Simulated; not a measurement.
**CH₄SZn: a spread of methods and bases**

Aim: run CH₄SZn under a spread of inputs, and see what each costs and gives.

Computed with an electronic-structure code, Gaussian basis. Level: the settings change from run to run.

**1. The molecule**

The structure was relaxed beforehand with PBE0-D4 in a triple-zeta def2 set.

7 atoms, charge 0, spin multiplicity 1.

Atoms are counted from 1 here; the program's logs count them from 0.

Bond lengths: S1–C2 1.822 Å, S1–H4 1.343 Å, C2–Zn3 1.949 Å, C2–H5 1.090 Å, C2–H6 1.093 Å, Zn3–H7 1.538 Å. Angles: C2–S1–H4 99.0°, S1–C2–Zn3 108.1°, S1–C2–H5 110.5°, S1–C2–H6 104.3°, Zn3–C2–H5 116.7°, Zn3–C2–H6 109.2°, H5–C2–H6 107.2°, C2–Zn3–H7 176.6°.

Coordinates:

```xyz
7
charge 0, multiplicity 1
S    -1.54716    0.65846   -0.42963
C    -0.12672    0.30853    0.65582
Zn    1.29594   -0.45790   -0.43455
H    -1.66804   -0.54619   -1.01047
H    -0.44313   -0.26793    1.52557
H     0.18735    1.29175    1.01599
H     2.36296   -1.05472   -1.36843
```

**2. r2SCAN50/def2-TZVPP**

Set apart from the defaults: atoms shaken by 0.03 Å, high accuracy.

The input, in.yaml:

```yaml
crystal:
  periodic: [false, false, false]
  atoms:
    - {symbol: S, position_ang: [-1.515559, 0.629774, -0.477301]}
    - {symbol: C, position_ang: [-0.114016, 0.289468, 0.626105]}
    - {symbol: Zn, position_ang: [1.286370, -0.457457, -0.481439]}
    - {symbol: H, position_ang: [-1.693328, -0.581879, -0.992915]}
    - {symbol: H, position_ang: [-0.423457, -0.256169, 1.542756]}
    - {symbol: H, position_ang: [0.238056, 1.256584, 1.011098]}
    - {symbol: H, position_ang: [2.359667, -1.093895, -1.354376]}
basis:
  gaussian: {orbitals: def2-TZVPP}
hamiltonian: {xc: {name: r2SCAN50}}
accuracy: high
```

Run with:

```sh
$ dft run in.yaml --threads 2 --pin off --events-out ev --progress --plain --max-ram 4352MiB
```

What it wrote:

```text
Functional definition: r2SCAN50
  name "r2SCAN50"
  cite "Bursch, Neugebauer, Ehlert & Grimme, J. Chem. Phys. 156, 134105 (2022) doi:10.1063/5.0086040"
  cite "Furness, Kaplan, Ning, Perdew & Sun, J. Phys. Chem. Lett. 11, 8208 (2020) doi:10.1021/acs.jpclett.0c02405"
  cite "Furness, Kaplan, Ning, Perdew & Sun, J. Phys. Chem. Lett. 11, 9248 (2020) doi:10.1021/acs.jpclett.0c03077"
  parent r2scan
  parameter a = 0.5
  parameter k0 = 0.174
  parameter k1 = 0.065
  parameter a1 = 4.9479
  exchange = (1 - a)*r2scan_x(k0 = k0, k1 = k1, a1 = a1) + a*exact_x
  correlation = r2scan_c
3330 factors; integrals over basis functions are off by at most 1.8e-8 eV
mean field evaluation 1: about -60350.2243 eV, gradient 3.8e1 eV
mean field evaluation 2: about -60349.9622 eV, gradient 4.4e1 eV
mean field evaluation 4: about -60353.1640 eV, gradient 2.6e0 eV
mean field evaluation 8: about -60353.2942 eV, gradient 2.3e-1 eV
mean field evaluation 16: about -60353.2943 eV, gradient 8.0e-5 eV
mean field -60353.29432336 eV, -2217.9426574511 hartree, gradient 4.9e-8 eV, S^2 0.000000; 0 other end points of the search recorded, 0 dependent functions left out
reference -60353.29432391 eV, -2217.9426574716 hartree; 28, 28 occupied and 165, 165 virtual orbitals, 3330 factors
Total energy: -60353.29432391 eV, -2217.9426574716 hartree
```

Wall time 29 s (2 threads of Arm Neoverse V1, shared host); peak memory 1.1 GiB.

**3. SVWN5/def2-SVPD**

This run has a point charge of 1.00 e beside it.

The input, in.yaml:

```yaml
crystal:
  periodic: [false, false, false]
  atoms:
    - {symbol: S, position_ang: [-1.547159, 0.658456, -0.429627]}
    - {symbol: C, position_ang: [-0.126721, 0.308531, 0.655816]}
    - {symbol: Zn, position_ang: [1.295944, -0.457899, -0.434545]}
    - {symbol: H, position_ang: [-1.668036, -0.546190, -1.010473]}
    - {symbol: H, position_ang: [-0.443132, -0.267929, 1.525569]}
    - {symbol: H, position_ang: [0.187345, 1.291754, 1.015988]}
    - {symbol: H, position_ang: [2.362959, -1.054724, -1.368428]}
basis:
  gaussian: {orbitals: def2-SVPD, point_charges: [{charge: 1.00, position_ang: [5.183, -0.093, -0.633]}]}
hamiltonian: {xc: {name: SVWN5}}
output: {forces: true}
```

Launched as before.

What it wrote, shortened:

```text
Functional definition: SVWN5
  name "SVWN5"
  cite "Dirac, Proc. Camb. Phil. Soc. 26, 376 (1930) doi:10.1017/S0305004100016108"
  cite "Slater, Phys. Rev. 81, 385 (1951) doi:10.1103/PhysRev.81.385"
  cite "Vosko, Wilk & Nusair, Can. J. Phys. 58, 1200 (1980) doi:10.1139/p80-159"
[...]
1074 factors; their error is unknown
[...]
mean field -60219.87818124 eV, -2213.0397046612 hartree, gradient 2.6e-5 eV, S^2 0.000000; 0 other end points of the search recorded, 0 dependent functions left out
[...]
reference -60219.87823620 eV, -2213.0397066807 hartree; 28, 28 occupied and 85, 85 virtual orbitals, 1074 factors
Total energy: -60219.87823620 eV, -2213.0397066807 hartree
Atom 0 at    -1.547159     0.658456    -0.429627 Å, force     0.254997     0.505701     0.076821 eV/Å
Atom 1 at    -0.126721     0.308531     0.655816 Å, force     0.357304    -0.406499    -0.947875 eV/Å
Atom 2 at     1.295944    -0.457899    -0.434545 Å, force    -0.814338     0.320533     0.478211 eV/Å
Atom 3 at    -1.668036    -0.546190    -1.010473 Å, force    -0.093806    -0.554978    -0.198943 eV/Å
Atom 4 at    -0.443132    -0.267929     1.525569 Å, force    -0.073450    -0.383455     0.481214 eV/Å
Atom 5 at     0.187345     1.291754     1.015988 Å, force     0.183813     0.517527     0.210843 eV/Å
Atom 6 at     2.362959    -1.054724    -1.368428 Å, force     0.463630     0.137204     0.024696 eV/Å
Dipole moment:    -0.387896    -0.096786     0.214024 e Å
```

Run time: 1.3 s. Hardware: 2 threads of Arm Neoverse V1, shared host.

Largest force 1.092 eV/Å, dipole 2.18 D.

**4. PBE0-DH/pcseg-2**

Set apart from the defaults: a grid of angular degree 11.

in.yaml: that of step 3 with these lines changed.

```diff
@@ -11,4 +11,4 @@
 basis:
-  gaussian: {orbitals: def2-SVPD, point_charges: [{charge: 1.00, position_ang: [5.183, -0.093, -0.633]}]}
-hamiltonian: {xc: {name: SVWN5}}
+  gaussian: {orbitals: pcseg-2, final_grid: {core_spheres: 5, valence_spheres: 4, degree: 11}}
+hamiltonian: {xc: {name: PBE0-DH}}
 output: {forces: true}
```

The command is unchanged.

What it wrote, shortened:

```text
Functional definition: PBE0-DH
  name "PBE0-DH"
  cite "Brémond & Adamo, J. Chem. Phys. 135, 024106 (2011) doi:10.1063/1.3604569"
  cite "Perdew, Burke & Ernzerhof, Phys. Rev. Lett. 77, 3865 (1996) doi:10.1103/PhysRevLett.77.3865"
[...]
1159 factors; integrals over basis functions are off by at most 8.2e-4 eV
[...]
mean field -60340.26208514 eV, -2217.4637315303 hartree, gradient 9.6e-6 eV, S^2 0.000000; 0 other end points of the search recorded, 0 dependent functions left out
11 core orbitals not correlated: weight in the atoms' cores, before any rotation towards them, 1.000 or more for the frozen orbitals, at most 0.000 for the correlated occupied ones
reference -60340.26210917 eV, -2217.4637324132 hartree; 17, 17 occupied and 148, 148 virtual orbitals, 1159 factors
second order -34.32518500 eV of doubles, -0.00000000 eV of singles
[...]
Total energy: -60344.55275729 eV, -2217.6214108235 hartree
Atom 0 at    -1.547159     0.658456    -0.429627 Å, force     0.094517    -0.190436     0.032035 eV/Å
Atom 1 at    -0.126721     0.308531     0.655816 Å, force     0.156125     0.050996     0.197533 eV/Å
Atom 2 at     1.295944    -0.457899    -0.434545 Å, force     0.035504    -0.049370    -0.063848 eV/Å
Atom 3 at    -1.668036    -0.546190    -1.010473 Å, force    -0.009683     0.171669     0.058291 eV/Å
Atom 4 at    -0.443132    -0.267929     1.525569 Å, force    -0.033217     0.064681    -0.178179 eV/Å
Atom 5 at     0.187345     1.291754     1.015988 Å, force    -0.132827    -0.117841    -0.140431 eV/Å
Atom 6 at     2.362959    -1.054724    -1.368428 Å, force    -0.110420     0.070301     0.094600 eV/Å
Dipole moment:     0.217786    -0.168204     0.175906 e Å
```

It took 9.5 s on 2 threads of Arm Neoverse V1, shared host; peak memory 0.53 GiB.

Largest force 0.257 eV/Å, dipole 1.57 D.

**5. B2PLYP/cc-pVTZ**

in.yaml: that of step 4 with these lines changed.

```diff
@@ -11,4 +11,4 @@
 basis:
-  gaussian: {orbitals: pcseg-2, final_grid: {core_spheres: 5, valence_spheres: 4, degree: 11}}
-hamiltonian: {xc: {name: PBE0-DH}}
+  gaussian: {orbitals: cc-pVTZ}
+hamiltonian: {xc: {name: B2PLYP}}
 output: {forces: true}
```

The command is unchanged.

What it wrote, shortened:

```text
Functional definition: B2PLYP
  name "B2PLYP"
  cite "Grimme, J. Chem. Phys. 124, 034108 (2006) doi:10.1063/1.2148954"
  cite "Becke, Phys. Rev. A 38, 3098 (1988) doi:10.1103/PhysRevA.38.3098"
  cite "Lee, Yang & Parr, Phys. Rev. B 37, 785 (1988) doi:10.1103/PhysRevB.37.785"
[...]
1184 factors; integrals over basis functions are off by at most 1.0e-3 eV
[...]
mean field -60338.95911257 eV, -2217.4158481714 hartree, gradient 3.2e-6 eV, S^2 0.000000; 0 other end points of the search recorded, 0 dependent functions left out
11 core orbitals not correlated: weight in the atoms' cores, before any rotation towards them, 1.000 or more for the frozen orbitals, at most 0.000 for the correlated occupied ones
reference -60338.95927342 eV, -2217.4158540828 hartree; 17, 17 occupied and 160, 160 virtual orbitals, 1184 factors
second order -40.32632382 eV of doubles, -0.00000000 eV of singles
[...]
Total energy: -60349.84738086 eV, -2217.8159846507 hartree
Atom 0 at    -1.547159     0.658456    -0.429627 Å, force    -0.319933     0.045500    -0.219784 eV/Å
Atom 1 at    -0.126721     0.308531     0.655816 Å, force     0.273631    -0.008317     0.309924 eV/Å
Atom 2 at     1.295944    -0.457899    -0.434545 Å, force     0.163965    -0.098964    -0.092638 eV/Å
Atom 3 at    -1.668036    -0.546190    -1.010473 Å, force    -0.002758     0.033064     0.012586 eV/Å
Atom 4 at    -0.443132    -0.267929     1.525569 Å, force     0.037929     0.065954    -0.087709 eV/Å
Atom 5 at     0.187345     1.291754     1.015988 Å, force    -0.042567    -0.101721    -0.014684 eV/Å
Atom 6 at     2.362959    -1.054724    -1.368428 Å, force    -0.110268     0.064483     0.092306 eV/Å
Dipole moment:     0.182983    -0.145363     0.177505 e Å
```

Wall time 20 s (2 threads of Arm Neoverse V1, shared host); peak memory 0.61 GiB.

Largest force 0.414 eV/Å, dipole 1.41 D.

**6. wB97X/def2-TZVPD**

in.yaml: that of step 5 with these lines changed.

```diff
@@ -11,4 +11,3 @@
 basis:
-  gaussian: {orbitals: cc-pVTZ}
-hamiltonian: {xc: {name: B2PLYP}}
-output: {forces: true}
+  gaussian: {orbitals: def2-TZVPD}
+hamiltonian: {xc: {name: wB97X}}
```

Same command.

What it wrote, shortened:

```text
Functional definition: wB97X
  name "wB97X"
  cite "Chai & Head-Gordon, J. Chem. Phys. 128, 084106 (2008) doi:10.1063/1.2834918"
  cite "Becke, J. Chem. Phys. 107, 8554 (1997) doi:10.1063/1.475007"
[...]
  # The coefficients of nought are those of the uniform gas.
[...]
      + exact_x_lr(omega)
[...]
      + integral(e_c_pw_opposite_spin*poly(b97_u_opposite, 1, cos1, cos2, cos3, cos4))
1196 factors; their error is unknown
331 factors; integrals over basis functions are off by at most 3.7e-5 eV
[...]
mean field -60358.42015859 eV, -2218.1310284217 hartree, gradient 2.2e-5 eV, S^2 0.000000; 0 other end points of the search recorded, 0 dependent functions left out
reference -60358.42011333 eV, -2218.1310267583 hartree; 28, 28 occupied and 142, 142 virtual orbitals, 1196 factors
Total energy: -60358.42011333 eV, -2218.1310267583 hartree
```

Wall time 11 s (2 threads of Arm Neoverse V1, shared host).

**7. RPA/def2-SVP**

in.yaml: that of step 6 with these lines changed.

```diff
@@ -11,3 +11,4 @@
 basis:
-  gaussian: {orbitals: def2-TZVPD}
-hamiltonian: {xc: {name: wB97X}}
+  gaussian: {orbitals: def2-SVP}
+hamiltonian: {xc: {name: HF}}
+correlation: {method: rpa}
```

Launched as before.

What it wrote:

```text
Functional definition: HF
  name "HF"
  cite "Fock, Z. Phys. 61, 126 (1930) doi:10.1007/BF01340294"
  parent pbe
  exchange = exact_x
  correlation = 0
813 factors; integrals over basis functions are off by at most 1.1e-3 eV
mean field evaluation 1: about -60274.2412 eV, gradient 2.1e1 eV
mean field evaluation 2: about -60274.3062 eV, gradient 2.1e1 eV
mean field evaluation 4: about -60275.7318 eV, gradient 3.2e0 eV
mean field evaluation 8: about -60275.7614 eV, gradient 2.9e-4 eV
mean field -60275.76137258 eV, -2215.0933740639 hartree, gradient 6.1e-6 eV, S^2 0.000000; 0 other end points of the search recorded, 0 dependent functions left out
11 core orbitals not correlated: weight in the atoms' cores, before any rotation towards them, 1.000 or more for the frozen orbitals, at most 0.000 for the correlated occupied ones
reference -60275.76137258 eV, -2215.0933740639 hartree; 17, 17 occupied and 55, 55 virtual orbitals, 813 factors
Total energy: -60295.11611311 eV, -2215.8046476590 hartree
```

It took 0.85 s on 2 threads of Arm Neoverse V1, shared host.

**8. B3LYP5/def2-TZVPD**

This run has atoms shaken by 0.08 Å, a point charge of 0.50 e beside it, high accuracy.

The input, in.yaml:

```yaml
crystal:
  periodic: [false, false, false]
  atoms:
    - {symbol: S, position_ang: [-1.337824, 0.698366, -0.472235]}
    - {symbol: C, position_ang: [-0.085565, 0.283686, 0.725775]}
    - {symbol: Zn, position_ang: [1.180050, -0.428485, -0.350574]}
    - {symbol: H, position_ang: [-1.667186, -0.563502, -1.091633]}
    - {symbol: H, position_ang: [-0.442932, -0.376968, 1.501386]}
    - {symbol: H, position_ang: [0.123790, 1.249864, 1.129442]}
    - {symbol: H, position_ang: [2.352126, -1.051484, -1.295795]}
basis:
  gaussian: {orbitals: def2-TZVPD, point_charges: [{charge: 0.50, position_ang: [5.730, -0.843, -0.703]}]}
hamiltonian: {xc: {name: B3LYP5}}
accuracy: high
```

Same command.

What it wrote, shortened:

```text
Functional definition: B3LYP5
  name "B3LYP5"
  cite "Stephens, Devlin, Chabalowski & Frisch, J. Phys. Chem. 98, 11623 (1994) doi:10.1021/j100096a001"
  cite "Becke, Phys. Rev. A 38, 3098 (1988) doi:10.1103/PhysRevA.38.3098"
  cite "Lee, Yang & Parr, Phys. Rev. B 37, 785 (1988) doi:10.1103/PhysRevB.37.785"
  cite "Vosko, Wilk & Nusair, Can. J. Phys. 58, 1200 (1980) doi:10.1139/p80-159"
[...]
2884 factors; integrals over basis functions are off by at most 4.5e-9 eV
[...]
mean field -60353.31113572 eV, -2217.9432752943 hartree, gradient 5.6e-8 eV, S^2 0.000000; 0 other end points of the search recorded, 0 dependent functions left out
reference -60353.31117694 eV, -2217.9432768090 hartree; 28, 28 occupied and 142, 142 virtual orbitals, 2884 factors
Total energy: -60353.31117694 eV, -2217.9432768090 hartree
```

Wall time 15 s (2 threads of Arm Neoverse V1, shared host); peak memory 0.81 GiB.

**9. B97M-V/def2-mTZVP**

The input, in.yaml:

```yaml
crystal:
  periodic: [false, false, false]
  atoms:
    - {symbol: S, position_ang: [-1.547159, 0.658456, -0.429627]}
    - {symbol: C, position_ang: [-0.126721, 0.308531, 0.655816]}
    - {symbol: Zn, position_ang: [1.295944, -0.457899, -0.434545]}
    - {symbol: H, position_ang: [-1.668036, -0.546190, -1.010473]}
    - {symbol: H, position_ang: [-0.443132, -0.267929, 1.525569]}
    - {symbol: H, position_ang: [0.187345, 1.291754, 1.015988]}
    - {symbol: H, position_ang: [2.362959, -1.054724, -1.368428]}
basis:
  gaussian: {orbitals: def2-mTZVP}
hamiltonian: {xc: {name: B97M-V}}
output: {forces: true}
```

Launched as before.

What it wrote, shortened:

```text
Functional definition: B97M-V
  name "B97M-V"
  cite "Mardirossian & Head-Gordon, J. Chem. Phys. 142, 074111 (2015) doi:10.1063/1.4907719"
  cite "Becke, J. Chem. Phys. 107, 8554 (1997) doi:10.1063/1.475007"
  cite "Vydrov & Van Voorhis, J. Chem. Phys. 133, 244103 (2010) doi:10.1063/1.3521275"
  # Of w^i u^j: cxij and so on, Table III.
[...]
  gx(w, u) = cx00 + cx01*u + cx02*u^2 + (cx10 + cx11*u)*w
  gss(w, u) = css00 + css02*u^2 + css10*w + (css32*w^3 + css42*w^4)*u^2
  gos(w, u) = cos00 + cos01*u + cos03*u^3 + cos10*w + cos32*w^3*u^2
[...]
      + integral(e_c_pw_mod_opposite_spin*gos(b97_w_opposite, b97_u_opposite)) + vv10(b, c)
964 factors; their error is unknown
[...]
mean field -60344.50809534 eV, -2217.6197695270 hartree, gradient 1.5e-5 eV, S^2 0.000000; 0 other end points of the search recorded, 0 dependent functions left out
[...]
reference -60344.50815471 eV, -2217.6197717088 hartree; 28, 28 occupied and 58, 58 virtual orbitals, 964 factors
Total energy: -60344.50815471 eV, -2217.6197717088 hartree
Atom 0 at    -1.547159     0.658456    -0.429627 Å, force    -0.253405     0.367284    -0.067020 eV/Å
Atom 1 at    -0.126721     0.308531     0.655816 Å, force     0.241972    -0.043429     0.187835 eV/Å
Atom 2 at     1.295944    -0.457899    -0.434545 Å, force    -0.087785     0.062030     0.144602 eV/Å
Atom 3 at    -1.668036    -0.546190    -1.010473 Å, force    -0.020245    -0.277655    -0.109268 eV/Å
Atom 4 at    -0.443132    -0.267929     1.525569 Å, force     0.039241     0.090500    -0.038335 eV/Å
Atom 5 at     0.187345     1.291754     1.015988 Å, force    -0.051267    -0.125272     0.015692 eV/Å
Atom 6 at     2.362959    -1.054724    -1.368428 Å, force     0.131490    -0.073458    -0.133506 eV/Å
Dipole moment:     0.213982    -0.175724     0.166355 e Å
```

It took 7.5 s on 2 threads of Arm Neoverse V1, shared host.

Largest force 0.451 eV/Å, dipole 1.55 D.

**10. CAM-B3LYP/aug-cc-pVDZ**

Set apart from the defaults: charge +1, multiplicity 2.

in.yaml: that of step 9 with these lines changed.

```diff
@@ -11,4 +11,6 @@
 basis:
-  gaussian: {orbitals: def2-mTZVP}
-hamiltonian: {xc: {name: B97M-V}}
+  gaussian: {orbitals: aug-cc-pVDZ}
+total_charge: 1
+magnetization: {spin_polarized: true, initial_magnetization: 1}
+hamiltonian: {xc: {name: CAM-B3LYP}}
 output: {forces: true}
```

Same command.

What it wrote, shortened:

```text
Functional definition: CAM-B3LYP
  name "CAM-B3LYP"
  cite "Yanai, Tew & Handy, Chem. Phys. Lett. 393, 51 (2004) doi:10.1016/j.cplett.2004.06.011"
  cite "Iikura, Tsuneda, Yanai & Hirao, J. Chem. Phys. 115, 3540 (2001) doi:10.1063/1.1383587"
  cite "Becke, Phys. Rev. A 38, 3098 (1988) doi:10.1103/PhysRevA.38.3098"
  cite "Lee, Yang & Parr, Phys. Rev. B 37, 785 (1988) doi:10.1103/PhysRevB.37.785"
  cite "Vosko, Wilk & Nusair, Can. J. Phys. 58, 1200 (1980) doi:10.1139/p80-159"
[...]
  # Exact exchange under (alpha + beta erf(omega r))/r, Becke's under what is left of 1/r.
[...]
1474 factors; integrals over basis functions are off by at most 1.0e-3 eV
496 factors; integrals over basis functions are off by at most 3.8e-5 eV
[...]
mean field -60351.97071294 eV, -2217.8940156654 hartree, gradient 1.4e-5 eV, S^2 0.755886; 0 other end points of the search recorded, 0 dependent functions left out
[...]
reference -60351.97085036 eV, -2217.8940207155 hartree; 28, 27 occupied and 117, 118 virtual orbitals, 1474 factors
Total energy: -60351.97085036 eV, -2217.8940207155 hartree
Atom 0 at    -1.547159     0.658456    -0.429627 Å, force     1.360584     0.314082     0.667633 eV/Å
Atom 1 at    -0.126721     0.308531     0.655816 Å, force    -1.963663     1.370776    -0.395258 eV/Å
Atom 2 at     1.295944    -0.457899    -0.434545 Å, force     0.988886    -0.586423    -0.633608 eV/Å
Atom 3 at    -1.668036    -0.546190    -1.010473 Å, force    -0.393762    -0.598563     0.053623 eV/Å
Atom 4 at    -0.443132    -0.267929     1.525569 Å, force     0.147593    -0.823062     0.033562 eV/Å
Atom 5 at     0.187345     1.291754     1.015988 Å, force     0.045339     0.202614     0.054742 eV/Å
Atom 6 at     2.362959    -1.054724    -1.368428 Å, force    -0.184977     0.120576     0.219306 eV/Å
Dipole moment:    -0.625984     0.112161     0.244803 e Å
```

Run time: 15 s. Hardware: 2 threads of Arm Neoverse V1, shared host; peak memory 0.67 GiB.

Largest force 2.427 eV/Å, ⟨S²⟩ 0.756.

**11. The runs in one table**

```tsv
level	charge	multiplicity	geometry	functions	energy (eV)	time
r2SCAN50/def2-TZVPP	0	1	shaken	193	-60353.294	29 s
SVWN5/def2-SVPD	0	1	relaxed, point charge	113	-60219.878	1.3 s
PBE0-DH/pcseg-2	0	1	relaxed	176	-60344.553	9.5 s
B2PLYP/cc-pVTZ	0	1	relaxed	188	-60349.847	20 s
wB97X/def2-TZVPD	0	1	relaxed	170	-60358.420	11 s
RPA/def2-SVP	0	1	relaxed	83	-60295.116	0.85 s
B3LYP5/def2-TZVPD	0	1	shaken, point charge	170	-60353.311	15 s
B97M-V/def2-mTZVP	0	1	relaxed	86	-60344.508	7.5 s
CAM-B3LYP/aug-cc-pVDZ	1	2	relaxed	145	-60351.971	15 s
```

**12. Outcome**

| quantity | value |
| --- | --- |
| runs | 9 |
| quickest | RPA/def2-SVP, 0.85 s |
| slowest | r2SCAN50/def2-TZVPP, 29 s |
| spread of total energies, same state and geometry | 63.3 eV |
| dipole, same state and geometry | 1.41 to 1.57 D |

Run time spans a factor of 34, from RPA/def2-SVP to r2SCAN50/def2-TZVPP. The jobs differ in tasks and options as well as level. The totals spread over 63 eV; they can't be compared across methods or bases. At the PBE0-D4/def2-TZVP geometry and in the same state, runs without warnings or point charges leave forces up to 0.45 eV/Å (B97M-V/def2-mTZVP). At that geometry and state the dipole changes by 11 % between the lowest and highest value.
